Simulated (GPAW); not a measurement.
# TaO3 (Pm-3m) in GPAW: single point with PBEsol

Aim: the single point of TaO3 with PBEsol.

Program: GPAW 26.7.0. These are calculated values, not measurements. Logs are shortened: lines on timing, memory, paths and dates and some standing lists are left out, and cuts for length are marked. The log counts tension as positive stress, the text compression.

### 1 The structure

It takes space group Pm-3m (No. 221, cubic). The conventional cell has a = 3.960 Å, b = 3.960 Å, c = 3.960 Å, α = 90.00°, β = 90.00°, γ = 90.00°. Ta (site symmetry m-3m) has 6 O at 1.98 Å as nearest neighbours. O (site symmetry 4/mmm) is surrounded by 2 Ta at 1.98 Å.

The cell comes from a database or a generator and needn't be the stable form of this composition.

### 2 Single point, PBEsol

The input, run.py:

```python
from ase import Atoms
from ase.dft.bandgap import bandgap
from ase.io import write
from ase.units import GPa
from gpaw import GPAW, PW, setup_paths

setup_paths.insert(0, '.')

atoms = Atoms(['Ta', 'O', 'O', 'O'],
              cell=[[3.96034437, 0.0, 0.0],
                    [0.0, 3.96034437, 0.0],
                    [0.0, 0.0, 3.96034437]],
              scaled_positions=[[0.5, 0.5, 0.5],
                                [0.5, 0.0, 0.5],
                                [0.5, 0.5, 0.0],
                                [0.0, 0.5, 0.5]],
              pbc=True)

calc = GPAW(mode=PW(600),
            xc='PBEsol',
            kpts={'size': (6, 6, 6), 'gamma': True},
            occupations={'name': 'fermi-dirac', 'width': 0.05},
            nbands=29,
            maxiter=120,
            txt='gpaw.txt')
atoms.calc = calc
energy = atoms.get_potential_energy()
forces = atoms.get_forces()
stress = atoms.get_stress()
calc.write('gs.gpw')
write('result.traj', atoms)
print(f'Energy: {energy:.6f} eV')
print('Forces (eV/A):')
print(forces.round(4))
print('Stress (GPa):', (stress / GPa).round(3))
print('Fermi level:', round(calc.get_fermi_level(), 4), 'eV')
print(f'Gap: {bandgap(calc)[0]:.4f} eV, direct: {bandgap(calc, direct=True)[0]:.4f} eV')
```

Potentials or basis: PAW data sets generated in the run's folder for this functional, pw.

Run with:

```sh
gpaw-setup -f PBEsol O Ta
OMP_NUM_THREADS=1 python run.py
```

gpaw.txt:

```text
__  _  _
 | _ |_)|_||  |
 |__||  | ||/\| - 26.7.0

Input parameters:
  mode=PW(ecut=600.0),
  kpts=MonkhorstPack(size=(6, 6, 6), gamma=True),
  maxiter=120,
  nbands=29,
  occupations=Occupations(name='fermi-dirac', width=0.05),
  xc=XC(name='PBEsol')

Diagonalizing LCAO Hamiltonian
Converting LCAO to pw mode
   .---------.
  /|         |
 * |         |
 |O|   Ta    |
 | |         |
 | .--O------.
 |/    O    /
 *---------*

Atoms  # Å, Bohr magnetons
|   | symbol |        x |        y |        z |    initial magnetic moments |
|---|--------|----------|----------|----------|-----------------------------|
| 0 |     Ta | 1.980172 | 1.980172 | 1.980172 | ( 0.0000,  0.0000,  0.0000) |
| 1 |      O | 1.980172 | 0.000000 | 1.980172 | ( 0.0000,  0.0000,  0.0000) |
| 2 |      O | 1.980172 | 1.980172 | 0.000000 | ( 0.0000,  0.0000,  0.0000) |
| 3 |      O | 0.000000 | 1.980172 | 1.980172 | ( 0.0000,  0.0000,  0.0000) |

Unit cell  # Å
| periodic |        x |        y |        z |  lengths |    angles |
|----------|----------|----------|----------|----------|-----------|
|      yes | 3.960344 | 0.000000 | 0.000000 | 3.960344 | 90.000000 |
|      yes | 0.000000 | 3.960344 | 0.000000 | 3.960344 | 90.000000 |
|      yes | 0.000000 | 0.000000 | 3.960344 | 3.960344 | 90.000000 |

Number of symmetries: 48
Symmetry operations  # r_c * U_cc + t_c -> r_c
|    | kind |            matrix            |
|----|------|------------------------------|
|  0 |  E   |  1, 0, 0,  0, 1, 0,  0, 0, 1 |
|  1 |  σ   |  1, 0, 0,  0, 1, 0,  0, 0,-1 |
|  2 |  σ   |  1, 0, 0,  0, 0, 1,  0, 1, 0 |
|  3 |  C4  |  1, 0, 0,  0, 0, 1,  0,-1, 0 |
|  4 |  C4  |  1, 0, 0,  0, 0,-1,  0, 1, 0 |
|  5 |  σ   |  1, 0, 0,  0, 0,-1,  0,-1, 0 |
|  6 |  σ   |  1, 0, 0,  0,-1, 0,  0, 0, 1 |
|  7 |  C2  |  1, 0, 0,  0,-1, 0,  0, 0,-1 |
|  8 |  σ   |  0, 1, 0,  1, 0, 0,  0, 0, 1 |
|  9 |  C2  |  0, 1, 0,  1, 0, 0,  0, 0,-1 |
| 10 |  C3  |  0, 1, 0,  0, 0, 1,  1, 0, 0 |
| 11 |  S6  |  0, 1, 0,  0, 0, 1, -1, 0, 0 |
| 12 |  S6  |  0, 1, 0,  0, 0,-1,  1, 0, 0 |
| 13 |  C3  |  0, 1, 0,  0, 0,-1, -1, 0, 0 |
| 14 |  C4  |  0, 1, 0, -1, 0, 0,  0, 0, 1 |
| 15 |  S4  |  0, 1, 0, -1, 0, 0,  0, 0,-1 |
| 16 |  C3  |  0, 0, 1,  1, 0, 0,  0, 1, 0 |
| 17 |  S6  |  0, 0, 1,  1, 0, 0,  0,-1, 0 |
| 18 |  σ   |  0, 0, 1,  0, 1, 0,  1, 0, 0 |
| 19 |  C4  |  0, 0, 1,  0, 1, 0, -1, 0, 0 |
| 20 |  C2  |  0, 0, 1,  0,-1, 0,  1, 0, 0 |
| 21 |  S4  |  0, 0, 1,  0,-1, 0, -1, 0, 0 |
| 22 |  S6  |  0, 0, 1, -1, 0, 0,  0, 1, 0 |
| 23 |  C3  |  0, 0, 1, -1, 0, 0,  0,-1, 0 |
| 24 |  S6  |  0, 0,-1,  1, 0, 0,  0, 1, 0 |
| 25 |  C3  |  0, 0,-1,  1, 0, 0,  0,-1, 0 |
| 26 |  C4  |  0, 0,-1,  0, 1, 0,  1, 0, 0 |
| 27 |  σ   |  0, 0,-1,  0, 1, 0, -1, 0, 0 |
| 28 |  S4  |  0, 0,-1,  0,-1, 0,  1, 0, 0 |
| 29 |  C2  |  0, 0,-1,  0,-1, 0, -1, 0, 0 |
| 30 |  C3  |  0, 0,-1, -1, 0, 0,  0, 1, 0 |
| 31 |  S6  |  0, 0,-1, -1, 0, 0,  0,-1, 0 |
| 32 |  C4  |  0,-1, 0,  1, 0, 0,  0, 0, 1 |
| 33 |  S4  |  0,-1, 0,  1, 0, 0,  0, 0,-1 |
| 34 |  S6  |  0,-1, 0,  0, 0, 1,  1, 0, 0 |
| 35 |  C3  |  0,-1, 0,  0, 0, 1, -1, 0, 0 |
| 36 |  C3  |  0,-1, 0,  0, 0,-1,  1, 0, 0 |
| 37 |  S6  |  0,-1, 0,  0, 0,-1, -1, 0, 0 |
| 38 |  σ   |  0,-1, 0, -1, 0, 0,  0, 0, 1 |
| 39 |  C2  |  0,-1, 0, -1, 0, 0,  0, 0,-1 |
| 40 |  σ   | -1, 0, 0,  0, 1, 0,  0, 0, 1 |
| 41 |  C2  | -1, 0, 0,  0, 1, 0,  0, 0,-1 |
| 42 |  C2  | -1, 0, 0,  0, 0, 1,  0, 1, 0 |
| 43 |  S4  | -1, 0, 0,  0, 0, 1,  0,-1, 0 |
| 44 |  S4  | -1, 0, 0,  0, 0,-1,  0, 1, 0 |
| 45 |  C2  | -1, 0, 0,  0, 0,-1,  0,-1, 0 |
| 46 |  C2  | -1, 0, 0,  0,-1, 0,  0, 0, 1 |
| 47 |  i   | -1, 0, 0,  0,-1, 0,  0, 0,-1 |

BZ-sampling:
  Number of BZ points: 216
  Number of IBZ points: 20

  Monkhorst-Pack size: [6, 6, 6]
  Monkhorst-Pack shift: [0.08333333333333333, 0.08333333333333333, 0.08333333333333333]

K-points  # in reciprocal-cell coordinates
|     |                                coordinates |     weight |
|-----|--------------------------------------------|------------|
|   0 | (  0.00000000,   0.00000000,   0.00000000) | 0.00462963 |
|   1 | (  0.16666667,   0.00000000,   0.00000000) | 0.02777778 |
|   2 | (  0.16666667,   0.16666667,   0.00000000) | 0.05555556 |
|   3 | (  0.16666667,   0.16666667,   0.16666667) | 0.03703704 |
|   4 | (  0.33333333,   0.00000000,   0.00000000) | 0.02777778 |
|   5 | (  0.33333333,   0.16666667,   0.00000000) | 0.11111111 |
|   6 | (  0.33333333,   0.16666667,   0.16666667) | 0.11111111 |
|   7 | (  0.33333333,   0.33333333,   0.00000000) | 0.05555556 |
|   8 | (  0.33333333,   0.33333333,   0.16666667) | 0.11111111 |
|   9 | (  0.33333333,   0.33333333,   0.33333333) | 0.03703704 |
| ... |                                            |            |
|  19 | (  0.50000000,   0.50000000,   0.50000000) | 0.00462963 |

Plane wave coefficients: 2103
Cutoff: 600.0 eV

Spin-components: 1 (collinear spins)
Bands:           29
Projectors:      21
Spin-degeneracy: 2
Datatype:        complex128

Parallelization:
  kpt:    1
  domain: 1
  band:   1

Density:
  Valence electrons: 31.0
  Components: 1
  Grid points: [24 24 24]
  Charge: 0.0  # |e|

Potential:
  Grid points: [24 24 24]

species:
  Ta:
    name:    Tantalum
    Z:       73.0
    valence: 13
    core:    60
    charge:  0.0  # [|e|]
    compensation charges:
      type: gauss
      rc: 0.42  # [Å]
      lmax: 2
    cutoffs:
      filter: 2.36  # [Å]
      core: 3.45  # [Å]
    projectors
    | kind |    occ | energy [eV] | rcut [Å] |
    |------|--------|-------------|----------|
    |   5s |  2.000 |     -72.818 |    1.365 |
    |   6s |  2.000 |      -5.457 |    1.365 |
    |   5p |  6.000 |     -39.444 |    1.349 |
    |   6p |  0.000 |      -1.369 |    1.349 |
    |   5d |  3.000 |      -3.632 |    1.307 |
    |    d |        |      23.579 |    1.307 |

    Using partial waves for Ta as LCAO basis

  O:
    name:    Oxygen
    Z:       8.0
    valence: 6
    core:    2
    charge:  0.0  # [|e|]
    compensation charges:
      type: gauss
      rc: 0.21  # [Å]
      lmax: 2
    cutoffs:
      filter: 1.17  # [Å]
      core: 0.83  # [Å]
    projectors
    | kind |    occ | energy [eV] | rcut [Å] |
    |------|--------|-------------|----------|
    |   2s |  2.000 |     -23.808 |    0.688 |
    |   2p |  4.000 |      -8.972 |    0.598 |
    |    s |        |       3.404 |    0.688 |
    |    p |        |      18.239 |    0.598 |
    |    d |        |       0.000 |    0.619 |

    Using partial waves for O as LCAO basis

Reference energy: -430148.041118  # eV

eigensolver:
  PPCG
  Converge bands: occupied
  niter=2

density mixing:
  MSR1-Mixer
  Pratt-step length: 0.05
  Maximum mixing coefficient: 0.75
  Old densities: 10
  SVD Regularization: 0.005
  Good broyden scale: 1.0
  Trust region scale: 1.0
  Backstep threshold: 4.0
  History deletion threshold: 6.0
  Fourier metric: weight=20.0, sigma=0.015

occupation numbers:
  Fermi-Dirac:
    width: 0.0500  # eV

poisson solver:
  ecut: 4800.0  # eV

xc functional:
  name: PBEsol with 2 nearest neighbor stencil

convergence criteria:
- Maximum [total energy] change in last 3 cyles: 0.0005 eV / valence electron
- Maximum integral of absolute [dens]ity change: 0.0001 electrons / valence electron
- Maximum integral of absolute [eigenst]ate change: 4e-08 eV^2 / valence electron
maximum number of iterations: 120

SCF iterations
|iter     | |      energy | eigst |  dens |
|---------|-|-------------|-------|-------|
|iter:   1| |  -39.468692 | -0.05 |       |
|iter:   2| |  -38.352800 | -2.07 | -0.85 |
|iter:   3| |  -35.603155 | -1.19 | -0.91 |
|iter:   4| |  -35.563356 | -2.84 | -1.54 |
|iter:   5| |  -35.559492 | -3.21 | -1.80 |
|iter:   6| |  -35.558725c| -4.65 | -2.68 |
|iter:   7| |  -35.558764c| -5.77 | -3.17 |
|iter:   8| |  -35.558767c| -7.31 | -3.86 |
|iter:   9| |  -35.558767c| -8.43c| -4.67c|

Converged in 9 steps
Energy contributions relative to reference atoms: (reference = -430148.041118)

Energy contributions:
  Kinetic:          22.202021
  Coulomb:         -31.381098
  Zero:              0.492349
  External:          0.000000
  Xc:              -26.856007
  Entropy:          -0.032064
  Spinorbit:         0.000000
  ----------------------------
  Free energy:     -35.574799
  Extrapolated:    -35.558767

dipole moment: (-11.126150, -11.126150, -11.126150)  # |e|*Ang

Fermi level: 1.316
Eigenvalues  # (at kpt = [0.000, 0.000, 0.000])
| band index |      eig [eV] | occ [0-2] |
|------------|---------------|-----------|
|          0 |       -65.637 |     2.000 |
|        ... |               |           |
|          8 |        -0.875 |     2.000 |
|          9 |        -0.875 |     2.000 |
|         10 |         0.654 |     2.000 |
|         11 |         0.654 |     2.000 |
|         12 |         0.654 |     2.000 |
|         13 |         0.845 |     2.000 |
|         14 |         0.845 |     2.000 |
|         15 |         0.845 |     2.000 |
|         16 |         4.196 |     0.000 |
|         17 |         4.196 |     0.000 |
|         18 |         4.196 |     0.000 |
|         19 |         8.165 |     0.000 |
|         20 |         8.658 |     0.000 |
|         21 |         8.658 |     0.000 |
|         22 |        15.503 |     0.000 |
|         23 |        15.544 |     0.000 |
|        ... |               |           |
|         28 |        22.831 |     0.000 |

No gap
No difference between direct/indirect transitions

Forces  # eV/Ang
|        x |        y |        z |
|----------|----------|----------|
| -0.00000 | -0.00000 | -0.00000 |  # Ta   0
| -0.00000 |  0.00000 |  0.00000 |  # O    1
| -0.00000 |  0.00000 | -0.00000 |  # O    2
|  0.00000 |  0.00000 |  0.00000 |  # O    3

Stress tensor  # eV/Ang^3
|         x |         y |        z |
|-----------|-----------|----------|
|  0.059006 | -0.000000 | 0.000000 |
| -0.000000 |  0.059006 | 0.000000 |
|  0.000000 |  0.000000 | 0.059006 |

# Writing to gs.gpw (mode='')
```

Run time: 28 s. Hardware: 1 thread of Arm Neoverse V1, shared host; peak memory 0.17 GiB.

What came out:

```
Free energy            : -35.5748 eV
Pressure               : -9.5 GPa
Band gap on the k mesh : none (metal or under the smearing width)
```

Caveat: the cutoff is short for stress and forces, so pressures can be off by a GPa or more; an odd number of electrons without spin polarisation forces a metal; a magnetic or distorted state may lie lower. The run has no spin-orbit coupling, so splittings on Ta are missing.
